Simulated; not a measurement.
# The manganese atom (sextet): density functionals in def2-TZVPP, part 2 of 2

Gaussian basis; def2-TZVPP, all electrons in the functionals, frozen cores in the correlation of double hybrids and RPA.

## (12) BHLYP (unrestricted)

Contents of in.yaml:

```yaml
crystal:
  periodic: [false, false, false]
  atoms:
    - {symbol: Mn, position_ang: [0.000000, 0.000000, 0.000000]}
basis:
  gaussian: {orbitals: def2-TZVPP}
magnetization: {spin_polarized: true, initial_magnetization: 5}
hamiltonian: {xc: {name: BHLYP}}
```

Run with:

```bash
$ dft run in.yaml --threads 1 --pin off --events-out ev --progress --plain --max-ram 2393MiB
```

Output:

```text
Functional definition: BHLYP
  name "BHLYP"
  cite "Becke, J. Chem. Phys. 98, 1372 (1993) doi:10.1063/1.464304"
  cite "Becke, Phys. Rev. A 38, 3098 (1988) doi:10.1103/PhysRevA.38.3098"
  cite "Lee, Yang & Parr, Phys. Rev. B 37, 785 (1988) doi:10.1103/PhysRevB.37.785"
  parameter a = 0.5
  exchange = (1 - a)*b88_x + a*exact_x
  correlation = lyp_c
586 factors; their error is unknown
mean field evaluation 1: about -31318.9571 eV, gradient 1.3e1 eV
mean field evaluation 2: about -31319.0468 eV, gradient 1.1e1 eV
mean field evaluation 4: about -31319.2711 eV, gradient 8.4e-2 eV
mean field evaluation 8: about -31319.4676 eV, gradient 1.3e-3 eV
mean field -31319.46758821 eV, -1150.9692047692 hartree, gradient 1.1e-5 eV, S^2 8.756449; 0 other end points of the search recorded, 0 dependent functions left out
reference -31319.46768650 eV, -1150.9692083812 hartree; 15, 10 occupied and 49, 54 virtual orbitals, 586 factors
Total energy: -31319.46768650 eV, -1150.9692083812 hartree
```

Wall time 0.99 s (1 thread of Arm Neoverse V2, shared host).

From the report: ⟨S²⟩ of the determinant 8.756 (pure sextet: 8.75).

## (13) CAM-B3LYP (unrestricted)

Edit in.yaml of step 12 so:

```diff
@@ -7,2 +7,2 @@
 magnetization: {spin_polarized: true, initial_magnetization: 5}
-hamiltonian: {xc: {name: BHLYP}}
+hamiltonian: {xc: {name: CAM-B3LYP}}
```

Launched as before.

Output, shortened:

```text
Functional definition: CAM-B3LYP
  name "CAM-B3LYP"
  cite "Yanai, Tew & Handy, Chem. Phys. Lett. 393, 51 (2004) doi:10.1016/j.cplett.2004.06.011"
  cite "Iikura, Tsuneda, Yanai & Hirao, J. Chem. Phys. 115, 3540 (2001) doi:10.1063/1.1383587"
  cite "Becke, Phys. Rev. A 38, 3098 (1988) doi:10.1103/PhysRevA.38.3098"
  cite "Lee, Yang & Parr, Phys. Rev. B 37, 785 (1988) doi:10.1103/PhysRevB.37.785"
  cite "Vosko, Wilk & Nusair, Can. J. Phys. 58, 1200 (1980) doi:10.1139/p80-159"
[...]
  # Exact exchange under (alpha + beta erf(omega r))/r, Becke's under what is left of 1/r.
[...]
509 factors; their error is unknown
64 factors; integrals over basis functions are off by at most 2.2e-4 eV
[...]
mean field -31321.31629277 eV, -1151.0371434085 hartree, gradient 2.0e-5 eV, S^2 8.756967; 2 other end points of the search recorded, 0 dependent functions left out
reference -31321.31636433 eV, -1151.0371460383 hartree; 15, 10 occupied and 49, 54 virtual orbitals, 509 factors
Total energy: -31321.31636433 eV, -1151.0371460383 hartree
```

It took 1.8 s on 1 thread of Arm Neoverse V2, shared host.

From the report: ⟨S²⟩ of the determinant 8.757 (pure sextet: 8.75).

## (14) wB97X-V (unrestricted)

Edit in.yaml of step 13 so:

```diff
@@ -7,2 +7,2 @@
 magnetization: {spin_polarized: true, initial_magnetization: 5}
-hamiltonian: {xc: {name: CAM-B3LYP}}
+hamiltonian: {xc: {name: wB97X-V}}
```

Same command.

Output, shortened:

```text
Functional definition: wB97X-V
  name "wB97X-V"
  cite "Mardirossian & Head-Gordon, Phys. Chem. Chem. Phys. 16, 9904 (2014) doi:10.1039/C3CP54374A"
  cite "Becke, J. Chem. Phys. 107, 8554 (1997) doi:10.1063/1.475007"
  cite "Vydrov & Van Voorhis, J. Chem. Phys. 133, 244103 (2010) doi:10.1063/1.3521275"
[...]
      + integral(e_c_pw_opposite_spin*poly(b97_u_opposite, cos0, cos1)) + vv10(b, c)
509 factors; their error is unknown
64 factors; integrals over basis functions are off by at most 8.5e-5 eV
[...]
mean field -31315.51094124 eV, -1150.8238006747 hartree, gradient 4.8e-6 eV, S^2 8.756650; 2 other end points of the search recorded, 0 dependent functions left out
reference -31315.51094031 eV, -1150.8238006407 hartree; 15, 10 occupied and 49, 54 virtual orbitals, 509 factors
Total energy: -31315.51094031 eV, -1150.8238006407 hartree
```

It took 4 s on 1 thread of Arm Neoverse V2, shared host.

From the report: ⟨S²⟩ of the determinant 8.757 (pure sextet: 8.75).

## (15) wB97M-V (unrestricted)

Edit in.yaml of step 14 so:

```diff
@@ -7,2 +7,3 @@
 magnetization: {spin_polarized: true, initial_magnetization: 5}
-hamiltonian: {xc: {name: wB97X-V}}
+hamiltonian: {xc: {name: wB97M-V}}
+output: {orbitals: {seedname: orbitals}}
```

Same command.

Output, shortened:

```text
Functional definition: wB97M-V
  name "wB97M-V"
  cite "Mardirossian & Head-Gordon, J. Chem. Phys. 144, 214110 (2016) doi:10.1063/1.4952647"
  cite "Becke, J. Chem. Phys. 107, 8554 (1997) doi:10.1063/1.475007"
  cite "Vydrov & Van Voorhis, J. Chem. Phys. 133, 244103 (2010) doi:10.1063/1.3521275"
  # Of w^i u^j: cxij and so on, Table III.
[...]
  gx(w, u) = 1 - cx + cx01*u + cx10*w
  gss(w, u) = css00 + css04*u^4 + css10*w + css20*w^2 + css43*w^4*u^3
  gos(w, u) = cos00 + cos10*w + (cos20 + cos21*u)*w^2 + (cos60 + cos61*u)*w^6
[...]
      + integral(e_c_pw_mod_opposite_spin*gos(b97_w_opposite, b97_u_opposite)) + vv10(b, c)
500 factors; their error is unknown
64 factors; integrals over basis functions are off by at most 8.5e-5 eV
[...]
mean field -31317.93276754 eV, -1150.9128011498 hartree, gradient 2.6e-5 eV, S^2 8.754664; 0 other end points of the search recorded, 0 dependent functions left out
reference -31317.93279652 eV, -1150.9128022148 hartree; 15, 10 occupied and 49, 54 virtual orbitals, 500 factors
Total energy: -31317.93279652 eV, -1150.9128022148 hartree
```

Wall time 3.6 s (1 thread of Arm Neoverse V2, shared host).

From the report: ⟨S²⟩ of the determinant 8.755 (pure sextet: 8.75).

## (16) HSE06 (unrestricted)

Edit in.yaml of step 15 so:

```diff
@@ -7,3 +7,2 @@
 magnetization: {spin_polarized: true, initial_magnetization: 5}
-hamiltonian: {xc: {name: wB97M-V}}
-output: {orbitals: {seedname: orbitals}}
+hamiltonian: {xc: {name: HSE06}}
```

Same command.

Output, shortened:

```text
Functional definition: HSE06
  name "HSE06"
  cite "Heyd, Scuseria & Ernzerhof, J. Chem. Phys. 118, 8207 (2003) doi:10.1063/1.1564060"
  cite "Krukau, Vydrov, Izmaylov & Scuseria, J. Chem. Phys. 125, 224106 (2006) doi:10.1063/1.2404663"
  cite "Heyd & Scuseria, J. Chem. Phys. 120, 7274 (2004) doi:10.1063/1.1668634"
  cite "Ernzerhof & Perdew, J. Chem. Phys. 109, 3313 (1998) doi:10.1063/1.476928"
  cite "Perdew, Burke & Ernzerhof, Phys. Rev. Lett. 77, 3865 (1996) doi:10.1103/PhysRevLett.77.3865"
  parent pbe
[...]
  # The whole range is PBE's own exchange, as in plane waves. The composition of these papers is wPBEh.
[...]
512 factors; their error is unknown
35 factors; integrals over basis functions are off by at most 8.7e-6 eV
[...]
mean field -31313.65320028 eV, -1150.7555299539 hartree, gradient 2.1e-5 eV, S^2 8.760858; 2 other end points of the search recorded, 0 dependent functions left out
reference -31313.65322622 eV, -1150.7555309071 hartree; 15, 10 occupied and 49, 54 virtual orbitals, 512 factors
Total energy: -31313.65322622 eV, -1150.7555309071 hartree
```

Wall time 1.5 s (1 thread of Arm Neoverse V2, shared host).

From the report: ⟨S²⟩ of the determinant 8.761 (pure sextet: 8.75).

## (17) B2PLYP (unrestricted)

Edit in.yaml of step 16 so:

```diff
@@ -7,2 +7,3 @@
 magnetization: {spin_polarized: true, initial_magnetization: 5}
-hamiltonian: {xc: {name: HSE06}}
+hamiltonian: {xc: {name: B2PLYP}}
+correlation: {electrons: outside_noble_gas}
```

Launched as before.

Output, shortened:

```text
Functional definition: B2PLYP
  name "B2PLYP"
  cite "Grimme, J. Chem. Phys. 124, 034108 (2006) doi:10.1063/1.2148954"
  cite "Becke, Phys. Rev. A 38, 3098 (1988) doi:10.1103/PhysRevA.38.3098"
  cite "Lee, Yang & Parr, Phys. Rev. B 37, 785 (1988) doi:10.1103/PhysRevB.37.785"
[...]
455 factors; integrals over basis functions are off by at most 1.9e-4 eV
[...]
mean field -31311.42312249 eV, -1150.6735761066 hartree, gradient 9.8e-7 eV, S^2 8.759303; 0 other end points of the search recorded, 0 dependent functions left out
9 core orbitals not correlated: weight in the atoms' cores, before any rotation towards them, 1.000 or more for the frozen orbitals, at most 0.000 for the correlated occupied ones
reference -31311.42321321 eV, -1150.6735794407 hartree; 6, 1 occupied and 49, 54 virtual orbitals, 455 factors
second order -3.94019444 eV of doubles, -0.00000000 eV of singles
Total energy: -31312.48706571 eV, -1150.7126752990 hartree
```

It took 1.6 s on 1 thread of Arm Neoverse V2, shared host.

From the report: ⟨S²⟩ of the determinant 8.759 (pure sextet: 8.75).

## (18) PBE-QIDH (unrestricted)

Edit in.yaml of step 17 so:

```diff
@@ -7,3 +7,3 @@
 magnetization: {spin_polarized: true, initial_magnetization: 5}
-hamiltonian: {xc: {name: B2PLYP}}
+hamiltonian: {xc: {name: PBE-QIDH}}
 correlation: {electrons: outside_noble_gas}
```

Same command.

Output, shortened:

```text
Functional definition: PBE-QIDH
  name "PBE-QIDH"
  cite "Brémond, Sancho-García, Pérez-Jiménez & Adamo, J. Chem. Phys. 141, 031101 (2014) doi:10.1063/1.4890314"
  cite "Perdew, Burke & Ernzerhof, Phys. Rev. Lett. 77, 3865 (1996) doi:10.1103/PhysRevLett.77.3865"
[...]
455 factors; integrals over basis functions are off by at most 1.9e-4 eV
[...]
mean field -31306.36943963 eV, -1150.4878566871 hartree, gradient 8.1e-6 eV, S^2 8.763833; 2 other end points of the search recorded, 0 dependent functions left out
9 core orbitals not correlated: weight in the atoms' cores, before any rotation towards them, 1.000 or more for the frozen orbitals, at most 0.000 for the correlated occupied ones
reference -31306.36944712 eV, -1150.4878569621 hartree; 6, 1 occupied and 49, 54 virtual orbitals, 455 factors
second order -3.62260410 eV of doubles, -0.00000000 eV of singles
Total energy: -31307.57698182 eV, -1150.5322330439 hartree
```

It took 2.1 s on 1 thread of Arm Neoverse V2, shared host.

From the report: ⟨S²⟩ of the determinant 8.764 (pure sextet: 8.75).

## (19) RPA-PBE

Contents of in.yaml:

```yaml
crystal:
  periodic: [false, false, false]
  atoms:
    - {symbol: Mn, position_ang: [0.000000, 0.000000, 0.000000]}
basis:
  gaussian: {orbitals: def2-TZVPP}
magnetization: {spin_polarized: true, initial_magnetization: 5}
hamiltonian: {xc: {name: PBE}}
correlation: {method: rpa, electrons: outside_noble_gas}
```

Launched as before.

Output, shortened:

```text
Functional definition: PBE
  name "PBE"
  cite "Perdew, Burke & Ernzerhof, Phys. Rev. Lett. 77, 3865 (1996) doi:10.1103/PhysRevLett.77.3865"
  parent pbe
[...]
455 factors; integrals over basis functions are off by at most 1.9e-4 eV
[...]
mean field -31312.78877443 eV, -1150.7237628899 hartree, gradient 1.4e-9 eV, S^2 8.761574; 9 other end points of the search recorded, 0 dependent functions left out
9 core orbitals not correlated: weight in the atoms' cores, before any rotation towards them, 1.000 or more for the frozen orbitals, at most 0.000 for the correlated occupied ones
reference -31288.25611843 eV, -1149.8222044106 hartree; 6, 1 occupied and 49, 54 virtual orbitals, 455 factors
Total energy: -31294.74955359 eV, -1150.0608337512 hartree
```

Wall time 21 s (1 thread of Arm Neoverse V2, shared host).

From the report: ⟨S²⟩ of the determinant 8.762 (pure sextet: 8.75).

## (20) Side by side

```
functional  energy (eV)   ⟨S²⟩    time
     SPW92  -31254.8071  8.761   3.2 s
       PBE  -31312.7888  8.762    12 s
      BLYP  -31320.7560  8.758    10 s
    revPBE  -31316.5779  8.764    15 s
    r2SCAN  -31318.8653  8.781    14 s
    B97M-V  -31312.4096  8.766    18 s
      PBE0  -31313.8285  8.761   1.5 s
     B3LYP  -31320.4992  8.758   1.3 s
   r2SCANh  -31318.7355  8.779   4.3 s
   r2SCAN0  -31318.5544  8.775   4.2 s
     BHLYP  -31319.4677  8.756  0.99 s
 CAM-B3LYP  -31321.3164  8.757   1.8 s
   wB97X-V  -31315.5109  8.757     4 s
   wB97M-V  -31317.9328  8.755   3.6 s
     HSE06  -31313.6532  8.761   1.5 s
    B2PLYP  -31312.4871  8.759   1.6 s
  PBE-QIDH  -31307.5770  8.764   2.1 s
   RPA-PBE  -31294.7496  8.762    21 s
```

Orbital levels of the runs that wrote orbitals: PBE HOMO -4.39, LUMO -3.94 eV; PBE0 HOMO -5.07, LUMO -1.32 eV; wB97M-V HOMO -7.02, LUMO 1.09 eV.

## (21) Results

This closing draws on all 2 parts.

| quantity | value |
| --- | --- |
| spread of total energies | 66.5 eV |
| quickest, slowest | BHLYP 0.99 s, RPA-PBE 21 s |

What this shows: Total energies of different functionals can't be ranked; only differences within one functional count. These atomic energies are the zero for atomisation energies at the same level.
